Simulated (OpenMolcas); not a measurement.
**Cr²⁺ among point charges: CASSCF and CASPT2 levels and susceptibility**

Aim: the splitting of the states of Cr²⁺ in the field of 4 point charges, its lowest levels with spin-orbit coupling and its magnetic susceptibility.

The numbers are computed with OpenMolcas 26.06 (state-averaged CASSCF and CASPT2, spin-orbit coupling by RASSI with atomic mean-field integrals), except any that are marked as measured or tabulated.

### Step 1. What is computed

```
Species                           : Cr²⁺ (chromium, Z = 24, 22 electrons)
Basis                             : ANO-RCC-VDZP [5s4p2d1f], 34 functions
Scalar Hamiltonian                : DKH2, point nucleus
Inactive shells                   : 1s 2s 2p 3s 3p
Active space                      : 4 electrons in 5 orbitals (3d)
Some configurations of this space : 3d⁴
Orbitals                          : optimised for each spin and parity, averaged over all roots
```

Outer shells as boxes (Hund's rule):

3d4
```
3d [↑ ][↑ ][↑ ][↑ ][  ]
```

The ion sits among 4 point charges of -1 e arranged as a tetrahedron (Td), 2.07 Å from the ion.

Each step is its own input file, run in one work folder so that later steps find the files of earlier ones. Labels, J, g values, rates, χT and fits are worked out afterwards by a script from the matrices that RASSI stores.

### Step 2. One- and two-electron integrals

a.inp reads:

```
&GATEWAY
Coord
1

Cr 0.0 0.0 0.0
Basis=ANO-RCC-VDZP
Group=NoSym
NoMove
AngMom=0.0 0.0 0.0
AMFI
XField
4 Angstrom 0
1.195115 1.195115 1.195115 -1.000000
1.195115 -1.195115 -1.195115 -1.000000
-1.195115 1.195115 -1.195115 -1.000000
-1.195115 -1.195115 1.195115 -1.000000
&SEWARD
```

Started as:

```bash
> OMP_NUM_THREADS=1 MOLCAS_MEM=1689 MOLCAS_PROJECT=a pymolcas a.inp > a.log
```

The log of the run:

```text
Basis set label: CR.ANO-RCC...5S4P2D1F.

      Electronic valence basis set:
      ------------------
      Associated Effective Charge  24.000000 au
      Associated Actual Charge     24.000000 au
      Nuclear Model: Point charge

      Shell  nPrim  nBasis  Cartesian Spherical Contaminant
         s      21       5        X
         p      15       4        X
         d      10       2                 X
         f       6       1                 X
                  Relativistic Douglas-Kroll-Hess integrals:
                    - DKH order of Hamiltonian: 2
                    - DKH order of Properties : 0
                  Atomic mean-field integrals
```

### Step 3. Reference wave functions, quintets, 5 roots

a.inp reads:

```
&RASSCF
FileOrb=start.orb
Symmetry=1
Spin=5
nActEl=4 0 0
Inactive=9
Ras2=5
CIRoot=5 5 1
SDav=5
CIMx=300
Iter=120 100
PrWF=0.3
OrbListing=Nothing
MaxOrb=0
>>> COPY $Project.JobIph JOB001
```

start.orb holds the contracted functions of the basis, ordered by shell, or the orbitals of the step before.

The log of the run, cut to the lines that bear on the results:

```text
[...]
      Number of active orbitals                  5
[...]
      Spin quantum number                      2.0
[...]
      Active orbitals                            5
[...]
      Number of CSFs                             5
      Number of root(s) required                 5
[...]
      Convergence after 10 iterations
[...]
      Natural orbitals and occupation numbers for root  1
      sym 1:   1.000000  -0.000000   1.000000   1.000000   1.000000
      Natural orbitals and occupation numbers for root  2
      sym 1:   1.000000   1.000000   1.000000   0.000000   1.000000
      Natural orbitals and occupation numbers for root  3
      sym 1:   0.000000   1.000000   1.000000   1.000000   1.000000
::    RASSCF root number  1 Total energy:  -1050.90917729
::    RASSCF root number  2 Total energy:  -1050.90917729
::    RASSCF root number  3 Total energy:  -1050.90917729
::    RASSCF root number  4 Total energy:  -1050.90357656
::    RASSCF root number  5 Total energy:  -1050.90357656
```

### Step 4. CASSCF: triplets, 45 roots

a.inp reads:

```
&RASSCF
FileOrb=start.orb
Symmetry=1
Spin=3
nActEl=4 0 0
Inactive=9
Ras2=5
CIRoot=45 45 1
SDav=45
CIMx=300
Iter=120 100
PrWF=0.3
OrbListing=Nothing
MaxOrb=0
>>> COPY $Project.JobIph JOB002
```

The log of the run, cut to the lines that bear on the results:

```text
[...]
      Number of active orbitals                  5
[...]
      Spin quantum number                      1.0
[...]
      Active orbitals                            5
[...]
      Number of CSFs                            45
      Number of root(s) required                45
[...]
      Convergence after  8 iterations
[...]
      Natural orbitals and occupation numbers for root  1
      sym 1:   0.695570   0.415652   1.475096   0.367434   1.046248
      Natural orbitals and occupation numbers for root  2
      sym 1:   0.364071   0.448585   1.101790   0.663857   1.421697
      Natural orbitals and occupation numbers for root  3
      sym 1:   0.365257   0.495296   1.176077   0.613317   1.350053
::    RASSCF root number  1 Total energy:  -1050.82346639
::    RASSCF root number  2 Total energy:  -1050.82346639
::    RASSCF root number  3 Total energy:  -1050.82346639
[...]
::    RASSCF root number 27 Total energy:  -1050.79300721
::    RASSCF root number 28 Total energy:  -1050.79300721
::    RASSCF root number 29 Total energy:  -1050.79300721
::    RASSCF root number 30 Total energy:  -1050.79215262
```

### Step 5. CASSCF: singlets, 50 roots

a.inp reads:

```
&RASSCF
FileOrb=start.orb
Symmetry=1
Spin=1
nActEl=4 0 0
Inactive=9
Ras2=5
CIRoot=50 50 1
SDav=50
CIMx=300
Iter=120 100
PrWF=0.3
OrbListing=Nothing
MaxOrb=0
>>> COPY $Project.JobIph JOB003
```

Started as:

```bash
> OMP_NUM_THREADS=1 MOLCAS_MEM=1689 MOLCAS_PROJECT=a pymolcas a.inp > a.log
```

The log of the run, cut to the lines that bear on the results:

```text
[...]
      Number of active orbitals                  5
[...]
      Spin quantum number                      0.0
[...]
      Active orbitals                            5
[...]
      Number of CSFs                            50
      Number of root(s) required                50
[...]
      Convergence after  7 iterations
[...]
      Natural orbitals and occupation numbers for root  1
      sym 1:   0.167259   0.167259   1.749111   0.167259   1.749111
      Natural orbitals and occupation numbers for root  2
      sym 1:   0.115961   0.174671   0.945824   1.043946   1.719599
      Natural orbitals and occupation numbers for root  3
      sym 1:   0.111520   1.672113   0.230244   0.894410   1.091713
::    RASSCF root number  1 Total energy:  -1050.78454839
::    RASSCF root number  2 Total energy:  -1050.78130432
::    RASSCF root number  3 Total energy:  -1050.78130432
[...]
::    RASSCF root number 27 Total energy:  -1050.73057094
::    RASSCF root number 28 Total energy:  -1050.73057094
::    RASSCF root number 29 Total energy:  -1050.70849742
::    RASSCF root number 30 Total energy:  -1050.70712660
```

### Step 6. State interaction with spin-orbit coupling

a.inp reads:

```
&RASSI
NrOfJobIphs=3 5 45 50
1 2 3 4 5
1 2 3 4 5 6 7 8 9 10 11 12 13 14 15 16 17 18 19 20 21 22 23 24 25 26 27
28 29 30 31 32 33 34 35 36 37 38 39 40 41 42 43 44 45
1 2 3 4 5 6 7 8 9 10 11 12 13 14 15 16 17 18 19 20 21 22 23 24 25 26 27
28 29 30 31 32 33 34 35 36 37 38 39 40 41 42 43 44 45 46 47 48 49 50
IphNames
JOB001
JOB002
JOB003
EJob
SpinOrbit
DIPRint=1.0
SOCoupling=1000.0
Subsets=2
Property=9
'ANGMOM' 1 'ANGMOM' 2 'ANGMOM' 3 'MLTPL  1' 1 'MLTPL  1' 2 'MLTPL  1' 3
'AMFI' 1 'AMFI' 2 'AMFI' 3
SOProperty=3
'ANGMOM' 1 'ANGMOM' 2 'ANGMOM' 3
```

The log of the run, cut to the lines that bear on the results:

```text
SPIN-FREE ENERGIES:
  (Shifted by EMIN (a.u.) =      -1050.9091772860)
 SF State       Relative EMIN(au)   Rel lowest level(eV)    D:o, cm**(-1)      L_eff
     1             0.0000000000        0.0000000000              0.0000         2.0
     2             0.0000000000        0.0000000000              0.0000         2.0
     3             0.0000000000        0.0000000000              0.0000         2.0
     4             0.0056007260        0.1524035191           1229.2173         2.0
     5             0.0056007260        0.1524035191           1229.2173         2.0
     6             0.0857109007        2.3323124240          18811.3683         4.7
     7             0.0857109007        2.3323124240          18811.3683         4.7
     8             0.0857109007        2.3323124240          18811.3683         4.7
     9             0.0878018762        2.3892107671          19270.2844         4.9
    10             0.0878018762        2.3892107671          19270.2844         4.9
[...]
Eigenvalues of complex Hamiltonian:
   -----------------------------------
  (Shifted by EMIN (a.u.) =      -1050.9091772860)
 SO State       Relative EMIN(au)   Rel lowest level(eV)    D:o, cm**(-1)     J-value
     1            -0.0009651799        0.0000000000              0.0000         1.2
     2            -0.0008085144        0.0042630863             34.3841         1.5
     3            -0.0008085144        0.0042630863             34.3841         1.5
     4            -0.0008085144        0.0042630863             34.3841         1.5
     5            -0.0006511490        0.0085452161             68.9218         1.9
     6            -0.0006511490        0.0085452161             68.9218         1.8
     7            -0.0006511490        0.0085452161             68.9218         1.6
     8             0.0000645164        0.0280194640            225.9922         2.3
     9             0.0000645164        0.0280194640            225.9922         2.3
    10             0.0001823489        0.0312258509            251.8535         2.4
    11             0.0001823489        0.0312258509            251.8535         2.4
[...]
```

Time for these steps: 20 s (1 thread of Arm Neoverse V2, shared host).

Spin-free states, with their symmetry labels:

```
state  degeneracy  E (cm-1)  free-ion L (%)
  5T2           3         0         D (100)
   5E           2      1229         D (100)
  3T1           3     18811          H (90)
  3T2           3     19270          H (96)
  3T1           3     20000          H (86)
   3E           2     20238          H (99)
  3T1           3     21761          P (72)
  3T2           3     22604          F (85)
  3T1           3     22923          F (66)
  3A2           1     23214         F (100)
  3T2           3     24225          G (88)
   3E           2     24899          G (99)
  3T1           3     25496          G (90)
  3A1           1     25684         G (100)
  1A1           1     27353          I (68)
  1T1           3     28065          I (82)
  1T2           3     28754          I (98)
   1E           2     29710          I (67)
  1A2           1     29853         I (100)
  1T2           3     29972          I (94)
  1A1           1     30324          G (65)
  1T1           3     30714          G (82)
   1E           2     31121          G (67)
  3T2           3     31571         D (100)
```

With spin-orbit coupling:

| E (cm-1) | Degeneracy | Label | 2S+1 |
| --- | --- | --- | --- |
| 0.0 | 1 | A1 | 5 |
| 34.4 | 3 | T1 | 5 |
| 68.9 | 3 | T2 | 5 |
| 226.0 | 2 | E | 5 |
| 251.9 | 3 | T1 | 5 |
| 380.7 | 3 | T2 | 5 |
| 1435 | 1 | A2 | 5 |
| 1454 | 3 | T2 | 5 |
| 1471 | 2 | E | 5 |
| 1484 | 3 | T1 | 5 |
| 1497 | 1 | A1 | 5 |
| 18804 | 1 | A1 | 3 |
| 18917 | 3 | T1 | 3 |
| 19052 | 2 | E | 3 |
| 19084 | 3 | T2 | 3 |
| 19405 | 3 | T1 | 3 |
| 19443 | 2 | E | 3 |
| 19535 | 3 | T2 | 3 |
| 19588 | 1 | A2 | 3 |
| 20100 | 3 | T2 | 3 |
| 20140 | 2 | E | 3 |
| 20209 | 3 | T1 | 3 |
| 20295 | 1 | A1 | 3 |
| 20459 | 3 | T1 | 3 |

The table of states holds 24 of 43 computed; the rest, higher up, is left out.

Powder χT (cm³ K/mol): 0.10 at 2 K, 0.25 at 5 K, 0.50 at 10 K, 0.91 at 20 K, 1.39 at 50 K, 1.73 at 100 K, 1.98 at 150 K, 2.18 at 200 K, 2.33 at 250 K, 2.45 at 300 K.

(Part 1 of 2 ends here.)
